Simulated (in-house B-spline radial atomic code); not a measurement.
# Rf²⁺: a fraction of an electron removed from 7s

Aim: the energy of Rf²⁺ as a fraction of an electron is removed from 7s, to see how far it bends away from a straight line.

Method: scalar-relativistic (spin-free one-electron X2C) CAM-B3LYP, spin-polarised, spherical fractional occupations, Fermi nucleus, basis-set limit. Code: in-house B-spline radial atomic code version 1.

### Step 1. The atom as given

```
element       : rutherfordium (Z = 104)
charge        : +2
electrons     : 102
configuration : [Rn] 5f14 7s2
Hamiltonian   : scalar-relativistic (X2C)
nucleus       : Fermi, rms radius 5.953 fm
```

Outer shells as boxes (Hund's rule):

[Rn] 5f14 7s2
```
[Rn] core
5f [↑↓][↑↓][↑↓][↑↓][↑↓][↑↓][↑↓]
7s [↑↓]
```

Where spins are not typed, each open shell is filled with up spins first.

### Step 2. The start, at fraction 0

The run's settings:

```ini
Z = 104
electrons = 102.0
configuration = [Rn] 5f14 7s2
hamiltonian = x2c
method = camb3lyp
spin_polarised = True
nucleus = fermi
rms_radius = 5.953235317554127
mass_number = 267
atomic_mass = 267.121787
speed_of_light = 137.035999084
```

Results of the run (chosen fields of its result record, rounded):

```text
{
  "status": "converged",
  "scf [iteration, energy, orbital gradient]": [
    [1, -38525.539334, 2.39],
    [2, -38528.6320114, 0.291],
    [3, -38529.4548731, 0.0844],
    [4, -38529.5003636, 0.0374],
    [5, -38529.5018408, 0.0117],
    [6, -38529.5026217, 0.00589],
    [7, -38529.5037239, 0.00134],
    [8, -38529.503773, 2.4e-05],
    [9, -38529.5037731, 1.86e-06],
    [10, -38529.5037731, 3.11e-07]
  ],
  "energy [hartree]": {"total": -38529.5037731, "kinetic": 51185.8937904, "nuclear": -103181.69946, "coulomb": 14084.4769703, "exact_exchange": -123.454593202, "xc": -494.720480476},
  "orbitals [hartree, bohr; up spins, the down spins are equal]": [
    ["name", "occ", "eps", "<r>", "<r^2>", "<1/r>", "r_max"],
    ["1s up", 1.0, -5770.5243, 0.010219, 0.00015545, 188.89, 0.0052145],
    ["2s up", 1.0, -1135.1519, 0.045936, 0.0025806, 46.3, 0.039204],
    ["2p up", 3.0, -906.38325, 0.044685, 0.0024737, 29.432, 0.034099],
    ["3s up", 1.0, -298.77598, 0.12131, 0.017026, 15.864, 0.11309],
    ["3p up", 3.0, -236.61803, 0.12785, 0.019109, 11.494, 0.11815],
    ["3d up", 5.0, -187.89381, 0.11859, 0.016438, 10.1, 0.097844],
    ["4s up", 1.0, -82.345302, 0.26126, 0.077261, 6.5974, 0.25095],
    ["4p up", 3.0, -61.984037, 0.28535, 0.092653, 5.1206, 0.27261],
    ["4d up", 5.0, -43.612896, 0.29681, 0.10134, 4.4905, 0.27685],
    ["5s up", 1.0, -20.219926, 0.52672, 0.31048, 2.9438, 0.50679],
    ["5p up", 3.0, -13.548951, 0.59701, 0.40039, 2.3482, 0.56722],
    ["4f up", 7.0, -26.244581, 0.28526, 0.094198, 4.1208, 0.2352],
    ["5d up", 5.0, -7.1557294, 0.6901, 0.54095, 1.9439, 0.63327],
    ["6s up", 1.0, -3.6942447, 1.1458, 1.4671, 1.2112, 1.0511],
    ["6p up", 3.0, -2.0635137, 1.4346, 2.315, 0.90969, 1.2714],
    ["5f up", 7.0, -1.4761795, 0.93515, 1.0482, 1.4111, 0.74272],
    ["7s up", 1.0, -0.81908119, 2.8508, 9.059, 0.44765, 2.5561]
  ],
  "sum_r [bohr^k]": {"-1": 1063.127, "1": 53.00169, "2": 61.426}
}
```

It took 4 s on 1 thread, shared host.

### Step 3. 0.02 electron removed from 7s

The settings differ from step 2 so:

```diff
@@ -1,4 +1,4 @@
 Z = 104
-electrons = 102.0
-configuration = [Rn] 5f14 7s2
+electrons = 101.98
+configuration = [Rn] 5f14 7s1.98
 hamiltonian = x2c
```

Main fields:

```text
{
  "status": "converged",
  "scf [iteration, energy, orbital gradient]": [
    [1, -38525.5251472, 2.39],
    [2, -38528.6345663, 0.291],
    [3, -38529.4393851, 0.0845],
    [4, -38529.4839909, 0.0374],
    [5, -38529.485506, 0.0116],
    [6, -38529.4862615, 0.00577],
    [7, -38529.487321, 0.00133],
    [8, -38529.4873694, 2.58e-05],
    [9, -38529.4873695, 1.98e-06],
    [10, -38529.4873695, 3.01e-07]
  ],
  "energy [hartree]": {"total": -38529.4873695, "kinetic": 51185.8693759, "nuclear": -103180.959148, "coulomb": 14083.7708109, "exact_exchange": -123.451117817, "xc": -494.717290422},
  "orbitals [hartree, bohr; first row names the columns]": [
    ["name", "occ", "eps", "<r>"],
    ["1s up", 1.0, -5770.5313, 0.010219],
    ["1s down", 1.0, -5770.5313, 0.010219],
    ["2s up", 1.0, -1135.1589, 0.045936],
    ["2s down", 1.0, -1135.1589, 0.045936],
    ["2p up", 3.0, -906.39023, 0.044685],
    ["2p down", 3.0, -906.39023, 0.044685],
    ["3s up", 1.0, -298.78293, 0.12131],
    ["3s down", 1.0, -298.78292, 0.12131],
    ["3p up", 3.0, -236.62499, 0.12785],
    ["3p down", 3.0, -236.62498, 0.12785],
    ["3d up", 5.0, -187.90077, 0.11859],
    ["3d down", 5.0, -187.90076, 0.11859],
    ["4s up", 1.0, -82.352256, 0.26126],
    ["4s down", 1.0, -82.352238, 0.26126],
    ["4p up", 3.0, -61.99099, 0.28535],
    ["4p down", 3.0, -61.990979, 0.28535],
    ["4d up", 5.0, -43.619848, 0.29681],
    ["4d down", 5.0, -43.619837, 0.29681],
    ["5s up", 1.0, -20.226874, 0.52672],
    ["5s down", 1.0, -20.226844, 0.52672],
    ["5p up", 3.0, -13.555898, 0.59701],
    ["5p down", 3.0, -13.555879, 0.59701],
    ["4f up", 7.0, -26.251531, 0.28526],
    ["4f down", 7.0, -26.251522, 0.28526],
    ["5d up", 5.0, -7.1626788, 0.6901],
    ["5d down", 5.0, -7.1626547, 0.6901],
    ["6s up", 1.0, -3.7011812, 1.1458],
    ["6s down", 1.0, -3.7010797, 1.1458],
    ["6p up", 3.0, -2.0703842, 1.4345],
    ["6p down", 3.0, -2.0702308, 1.4343],
    ["5f up", 7.0, -1.4831132, 0.93512],
    ["5f down", 7.0, -1.4830737, 0.9351],
    ["7s up", 1.0, -0.82499844, 2.8479],
    ["7s down", 0.98, -0.82128053, 2.8496]
  ],
  "sum_r [bohr^k]": {"-1": 1063.12, "1": 52.93892, "2": 61.21137},
  "energy_minus_base [hartree]": 0.0164036086
}
```

It took 3.8 s on 1 thread, shared host.

energy_minus_base is the energy less that of the reference run.

### Step 4. 0.21 electron removed from 7s

The settings differ from step 3 so:

```diff
@@ -1,4 +1,4 @@
 Z = 104
-electrons = 101.98
-configuration = [Rn] 5f14 7s1.98
+electrons = 101.79
+configuration = [Rn] 5f14 7s1.79
 hamiltonian = x2c
```

Main fields:

```text
{
  "status": "converged",
  "scf [iteration, energy, orbital gradient]": [
    [1, -38525.3726489, 2.39],
    [2, -38528.6489227, 0.283],
    [3, -38529.2889114, 0.0861],
    [4, -38529.3261812, 0.0372],
    [5, -38529.3280513, 0.0108],
    [6, -38529.3286086, 0.00461],
    [7, -38529.3292833, 0.00134],
    [8, -38529.3293325, 2.1e-05],
    [9, -38529.3293325, 2.48e-06],
    [10, -38529.3293325, 3e-07]
  ],
  "energy [hartree]": {"total": -38529.3293325, "kinetic": 51185.6330188, "nuclear": -103173.890584, "coulomb": 14077.0367833, "exact_exchange": -123.421412904, "xc": -494.687137424},
  "orbitals [hartree, bohr; first row names the columns]": [
    ["name", "occ", "eps", "<r>"],
    ["1s up", 1.0, -5770.5985, 0.010219],
    ["1s down", 1.0, -5770.5982, 0.010219],
    ["2s up", 1.0, -1135.2256, 0.045936],
    ["2s down", 1.0, -1135.2254, 0.045936],
    ["2p up", 3.0, -906.45687, 0.044685],
    ["2p down", 3.0, -906.4568, 0.044685],
    ["3s up", 1.0, -298.84933, 0.12131],
    ["3s down", 1.0, -298.8492, 0.12131],
    ["3p up", 3.0, -236.69136, 0.12785],
    ["3p down", 3.0, -236.6913, 0.12785],
    ["3d up", 5.0, -187.96714, 0.11859],
    ["3d down", 5.0, -187.96709, 0.11859],
    ["4s up", 1.0, -82.418634, 0.26126],
    ["4s down", 1.0, -82.418441, 0.26126],
    ["4p up", 3.0, -62.057357, 0.28535],
    ["4p down", 3.0, -62.057232, 0.28535],
    ["4d up", 5.0, -43.686206, 0.29681],
    ["4d down", 5.0, -43.686087, 0.29681],
    ["5s up", 1.0, -20.2932, 0.52672],
    ["5s down", 1.0, -20.292878, 0.52672],
    ["5p up", 3.0, -13.622213, 0.59701],
    ["5p down", 3.0, -13.622003, 0.597],
    ["4f up", 7.0, -26.317868, 0.28526],
    ["4f down", 7.0, -26.317772, 0.28526],
    ["5d up", 5.0, -7.2290073, 0.6901],
    ["5d down", 5.0, -7.2287512, 0.69009],
    ["6s up", 1.0, -3.7673798, 1.1457],
    ["6s down", 1.0, -3.7662967, 1.1458],
    ["6p up", 3.0, -2.1359397, 1.4336],
    ["6p down", 3.0, -2.1343099, 1.4321],
    ["5f up", 7.0, -1.5492888, 0.93482],
    ["5f down", 7.0, -1.5488676, 0.93458],
    ["7s up", 1.0, -0.88145041, 2.8205],
    ["7s down", 0.79, -0.84231077, 2.8378]
  ],
  "sum_r [bohr^k]": {"-1": 1063.051, "1": 52.34571, "2": 59.19512},
  "energy_minus_base [hartree]": 0.174440567
}
```

It took 3.8 s on 1 thread, shared host.

### Step 5. 0.26 electron removed from 7s

The settings differ from step 4 so:

```diff
@@ -1,4 +1,4 @@
 Z = 104
-electrons = 101.79
-configuration = [Rn] 5f14 7s1.79
+electrons = 101.74
+configuration = [Rn] 5f14 7s1.74
 hamiltonian = x2c
```

Main fields:

```text
{
  "status": "converged",
  "scf [iteration, energy, orbital gradient]": [
    [1, -38525.326432, 2.39],
    [2, -38528.6489109, 0.281],
    [3, -38529.2482726, 0.0867],
    [4, -38529.2839655, 0.0372],
    [5, -38529.2859262, 0.0105],
    [6, -38529.2864472, 0.0043],
    [7, -38529.2870284, 0.00133],
    [8, -38529.2870775, 2.01e-05],
    [9, -38529.2870775, 2.53e-06],
    [10, -38529.2870775, 2.97e-07]
  ],
  "energy [hartree]": {"total": -38529.2870775, "kinetic": 51185.5695503, "nuclear": -103172.019982, "coulomb": 14075.2572015, "exact_exchange": -123.414596628, "xc": -494.679250816},
  "orbitals [hartree, bohr; first row names the columns]": [
    ["name", "occ", "eps", "<r>"],
    ["1s up", 1.0, -5770.6163, 0.010219],
    ["1s down", 1.0, -5770.616, 0.010219],
    ["2s up", 1.0, -1135.2432, 0.045936],
    ["2s down", 1.0, -1135.243, 0.045936],
    ["2p up", 3.0, -906.4745, 0.044685],
    ["2p down", 3.0, -906.47441, 0.044685],
    ["3s up", 1.0, -298.86689, 0.12131],
    ["3s down", 1.0, -298.86673, 0.12131],
    ["3p up", 3.0, -236.70892, 0.12785],
    ["3p down", 3.0, -236.70884, 0.12785],
    ["3d up", 5.0, -187.9847, 0.11859],
    ["3d down", 5.0, -187.98463, 0.11859],
    ["4s up", 1.0, -82.436194, 0.26126],
    ["4s down", 1.0, -82.435954, 0.26126],
    ["4p up", 3.0, -62.074914, 0.28535],
    ["4p down", 3.0, -62.074758, 0.28535],
    ["4d up", 5.0, -43.70376, 0.29681],
    ["4d down", 5.0, -43.703613, 0.29681],
    ["5s up", 1.0, -20.310745, 0.52672],
    ["5s down", 1.0, -20.310346, 0.52672],
    ["5p up", 3.0, -13.639756, 0.59701],
    ["5p down", 3.0, -13.639495, 0.597],
    ["4f up", 7.0, -26.335417, 0.28526],
    ["4f down", 7.0, -26.335298, 0.28526],
    ["5d up", 5.0, -7.2465538, 0.6901],
    ["5d down", 5.0, -7.2462357, 0.69009],
    ["6s up", 1.0, -3.78489, 1.1456],
    ["6s down", 1.0, -3.7835432, 1.1458],
    ["6p up", 3.0, -2.1532758, 1.4334],
    ["6p down", 3.0, -2.1512519, 1.4316],
    ["5f up", 7.0, -1.5667938, 0.93474],
    ["5f down", 7.0, -1.5662701, 0.93444],
    ["7s up", 1.0, -0.89637483, 2.8136],
    ["7s down", 0.74, -0.84789333, 2.8348]
  ],
  "sum_r [bohr^k]": {"-1": 1063.033, "1": 52.19052, "2": 58.67119},
  "energy_minus_base [hartree]": 0.216695561
}
```

Wall time 3.8 s (1 thread, shared host).

### Step 6. 0.46 electron removed from 7s

The settings differ from step 5 so:

```diff
@@ -1,4 +1,4 @@
 Z = 104
-electrons = 101.74
-configuration = [Rn] 5f14 7s1.74
+electrons = 101.54
+configuration = [Rn] 5f14 7s1.54
 hamiltonian = x2c
```

Main fields:

```text
{
  "status": "converged",
  "scf [iteration, energy, orbital gradient]": [
    [1, -38525.1097458, 2.39],
    [2, -38528.6255456, 0.272],
    [3, -38529.0810964, 0.0889],
    [4, -38529.1121983, 0.0371],
    [5, -38529.1145055, 0.00971],
    [6, -38529.1149399, 0.00328],
    [7, -38529.1152008, 0.00128],
    [8, -38529.1152459, 1.74e-05],
    [9, -38529.115246, 2.52e-06],
    [10, -38529.115246, 1.85e-07]
  ],
  "energy [hartree]": {"total": -38529.1152459, "kinetic": 51185.3104252, "nuclear": -103164.494657, "coulomb": 14068.1084209, "exact_exchange": -123.391532865, "xc": -494.647902407},
  "orbitals [hartree, bohr; first row names the columns]": [
    ["name", "occ", "eps", "<r>"],
    ["1s up", 1.0, -5770.6878, 0.010219],
    ["1s down", 1.0, -5770.6872, 0.010219],
    ["2s up", 1.0, -1135.3142, 0.045936],
    ["2s down", 1.0, -1135.3138, 0.045936],
    ["2p up", 3.0, -906.54541, 0.044685],
    ["2p down", 3.0, -906.54525, 0.044685],
    ["3s up", 1.0, -298.93752, 0.12131],
    ["3s down", 1.0, -298.93723, 0.12131],
    ["3p up", 3.0, -236.77953, 0.12785],
    ["3p down", 3.0, -236.77939, 0.12785],
    ["3d up", 5.0, -188.05531, 0.11859],
    ["3d down", 5.0, -188.05519, 0.11859],
    ["4s up", 1.0, -82.506811, 0.26126],
    ["4s down", 1.0, -82.506381, 0.26126],
    ["4p up", 3.0, -62.145519, 0.28535],
    ["4p down", 3.0, -62.145239, 0.28535],
    ["4d up", 5.0, -43.774356, 0.29681],
    ["4d down", 5.0, -43.774092, 0.29681],
    ["5s up", 1.0, -20.381304, 0.52672],
    ["5s down", 1.0, -20.380588, 0.52673],
    ["5p up", 3.0, -13.710304, 0.59701],
    ["5p down", 3.0, -13.709836, 0.597],
    ["4f up", 7.0, -26.40599, 0.28526],
    ["4f down", 7.0, -26.405776, 0.28526],
    ["5d up", 5.0, -7.317117, 0.6901],
    ["5d down", 5.0, -7.3165455, 0.69008],
    ["6s up", 1.0, -3.8552985, 1.1454],
    ["6s down", 1.0, -3.8528725, 1.1457],
    ["6p up", 3.0, -2.2229651, 1.4325],
    ["6p down", 3.0, -2.2193433, 1.4293],
    ["5f up", 7.0, -1.637185, 0.9344],
    ["5f down", 7.0, -1.6362415, 0.93388],
    ["7s up", 1.0, -0.95633545, 2.7863],
    ["7s down", 0.54, -0.87051, 2.8226]
  ],
  "sum_r [bohr^k]": {"-1": 1062.96, "1": 51.57345, "2": 56.60191},
  "energy_minus_base [hartree]": 0.38852712
}
```

Run time: 3.8 s. Hardware: 1 thread, shared host.

### Step 7. 0.5 electron removed from 7s

The settings differ from step 6 so:

```diff
@@ -1,4 +1,4 @@
 Z = 104
-electrons = 101.54
-configuration = [Rn] 5f14 7s1.54
+electrons = 101.5
+configuration = [Rn] 5f14 7s1.5
 hamiltonian = x2c
```

Main fields:

```text
{
  "status": "converged",
  "scf [iteration, energy, orbital gradient]": [
    [1, -38525.0589301, 2.39],
    [2, -38528.6146511, 0.271],
    [3, -38529.0467221, 0.0894],
    [4, -38529.0772795, 0.037],
    [5, -38529.0796523, 0.00959],
    [6, -38529.0800795, 0.00308],
    [7, -38529.0802906, 0.00125],
    [8, -38529.0803337, 1.69e-05],
    [9, -38529.0803337, 2.51e-06],
    [10, -38529.0803337, 1.59e-07]
  ],
  "energy [hartree]": {"total": -38529.0803337, "kinetic": 51185.2575829, "nuclear": -103162.981374, "coulomb": 14066.6728558, "exact_exchange": -123.38773049, "xc": -494.641667905},
  "orbitals [hartree, bohr; first row names the columns]": [
    ["name", "occ", "eps", "<r>"],
    ["1s up", 1.0, -5770.7022, 0.010219],
    ["1s down", 1.0, -5770.7016, 0.010219],
    ["2s up", 1.0, -1135.3284, 0.045936],
    ["2s down", 1.0, -1135.328, 0.045936],
    ["2p up", 3.0, -906.55966, 0.044685],
    ["2p down", 3.0, -906.55949, 0.044685],
    ["3s up", 1.0, -298.95172, 0.12131],
    ["3s down", 1.0, -298.9514, 0.12131],
    ["3p up", 3.0, -236.79373, 0.12785],
    ["3p down", 3.0, -236.79357, 0.12785],
    ["3d up", 5.0, -188.06951, 0.11859],
    ["3d down", 5.0, -188.06938, 0.11859],
    ["4s up", 1.0, -82.521007, 0.26126],
    ["4s down", 1.0, -82.520538, 0.26126],
    ["4p up", 3.0, -62.159712, 0.28535],
    ["4p down", 3.0, -62.159407, 0.28535],
    ["4d up", 5.0, -43.788547, 0.29681],
    ["4d down", 5.0, -43.78826, 0.29681],
    ["5s up", 1.0, -20.395488, 0.52672],
    ["5s down", 1.0, -20.394707, 0.52673],
    ["5p up", 3.0, -13.724486, 0.59701],
    ["5p down", 3.0, -13.723975, 0.59699],
    ["4f up", 7.0, -26.420177, 0.28526],
    ["4f down", 7.0, -26.419943, 0.28526],
    ["5d up", 5.0, -7.3313018, 0.6901],
    ["5d down", 5.0, -7.3306785, 0.69008],
    ["6s up", 1.0, -3.8694503, 1.1454],
    ["6s down", 1.0, -3.8668036, 1.1457],
    ["6p up", 3.0, -2.2369684, 1.4323],
    ["6p down", 3.0, -2.2330234, 1.4288],
    ["5f up", 7.0, -1.6513341, 0.93434],
    ["5f down", 7.0, -1.6503048, 0.93376],
    ["7s up", 1.0, -0.96837487, 2.7809],
    ["7s down", 0.5, -0.87510609, 2.8202]
  ],
  "sum_r [bohr^k]": {"-1": 1062.946, "1": 51.45073, "2": 56.19298},
  "energy_minus_base [hartree]": 0.423439337
}
```

It took 3.8 s on 1 thread, shared host.

### Step 8. 0.59 electron removed from 7s

The settings differ from step 7 so:

```diff
@@ -1,4 +1,4 @@
 Z = 104
-electrons = 101.5
-configuration = [Rn] 5f14 7s1.5
+electrons = 101.41
+configuration = [Rn] 5f14 7s1.41
 hamiltonian = x2c
```

Main fields:

```text
{
  "status": "converged",
  "scf [iteration, energy, orbital gradient]": [
    [1, -38524.9346632, 2.39],
    [2, -38528.5817483, 0.267],
    [3, -38528.9682187, 0.0905],
    [4, -38528.9980104, 0.037],
    [5, -38529.0005295, 0.00933],
    [6, -38529.0009505, 0.00262],
    [7, -38529.0010682, 0.00114],
    [8, -38529.0011046, 1.59e-05],
    [9, -38529.0011046, 2.52e-06],
    [10, -38529.0011046, 1.24e-07]
  ],
  "energy [hartree]": {"total": -38529.0011046, "kinetic": 51185.1374216, "nuclear": -103159.566428, "coulomb": 14063.4357446, "exact_exchange": -123.380167592, "xc": -494.627675334},
  "orbitals [hartree, bohr; first row names the columns]": [
    ["name", "occ", "eps", "<r>"],
    ["1s up", 1.0, -5770.7347, 0.010219],
    ["1s down", 1.0, -5770.7339, 0.010219],
    ["2s up", 1.0, -1135.3606, 0.045936],
    ["2s down", 1.0, -1135.3602, 0.045936],
    ["2p up", 3.0, -906.59182, 0.044685],
    ["2p down", 3.0, -906.59162, 0.044685],
    ["3s up", 1.0, -298.98375, 0.12131],
    ["3s down", 1.0, -298.98338, 0.12131],
    ["3p up", 3.0, -236.82575, 0.12785],
    ["3p down", 3.0, -236.82557, 0.12785],
    ["3d up", 5.0, -188.10153, 0.11859],
    ["3d down", 5.0, -188.10138, 0.11859],
    ["4s up", 1.0, -82.553036, 0.26126],
    ["4s down", 1.0, -82.552479, 0.26126],
    ["4p up", 3.0, -62.191735, 0.28535],
    ["4p down", 3.0, -62.191373, 0.28535],
    ["4d up", 5.0, -43.820567, 0.29681],
    ["4d down", 5.0, -43.820225, 0.29681],
    ["5s up", 1.0, -20.42749, 0.52672],
    ["5s down", 1.0, -20.426562, 0.52673],
    ["5p up", 3.0, -13.756483, 0.59701],
    ["5p down", 3.0, -13.755875, 0.59699],
    ["4f up", 7.0, -26.452185, 0.28526],
    ["4f down", 7.0, -26.451907, 0.28526],
    ["5d up", 5.0, -7.3633057, 0.6901],
    ["5d down", 5.0, -7.3625642, 0.69007],
    ["6s up", 1.0, -3.9013772, 1.1453],
    ["6s down", 1.0, -3.8982273, 1.1457],
    ["6p up", 3.0, -2.2685544, 1.4318],
    ["6p down", 3.0, -2.2638789, 1.4278],
    ["5f up", 7.0, -1.6832559, 0.93418],
    ["5f down", 7.0, -1.6820312, 0.93351],
    ["7s up", 1.0, -0.99551664, 2.769],
    ["7s down", 0.41, -0.88557363, 2.8148]
  ],
  "sum_r [bohr^k]": {"-1": 1062.913, "1": 51.17543, "2": 55.27868},
  "energy_minus_base [hartree]": 0.502668469
}
```

It took 3.8 s on 1 thread, shared host.

(Continued in part 2 of 2.)
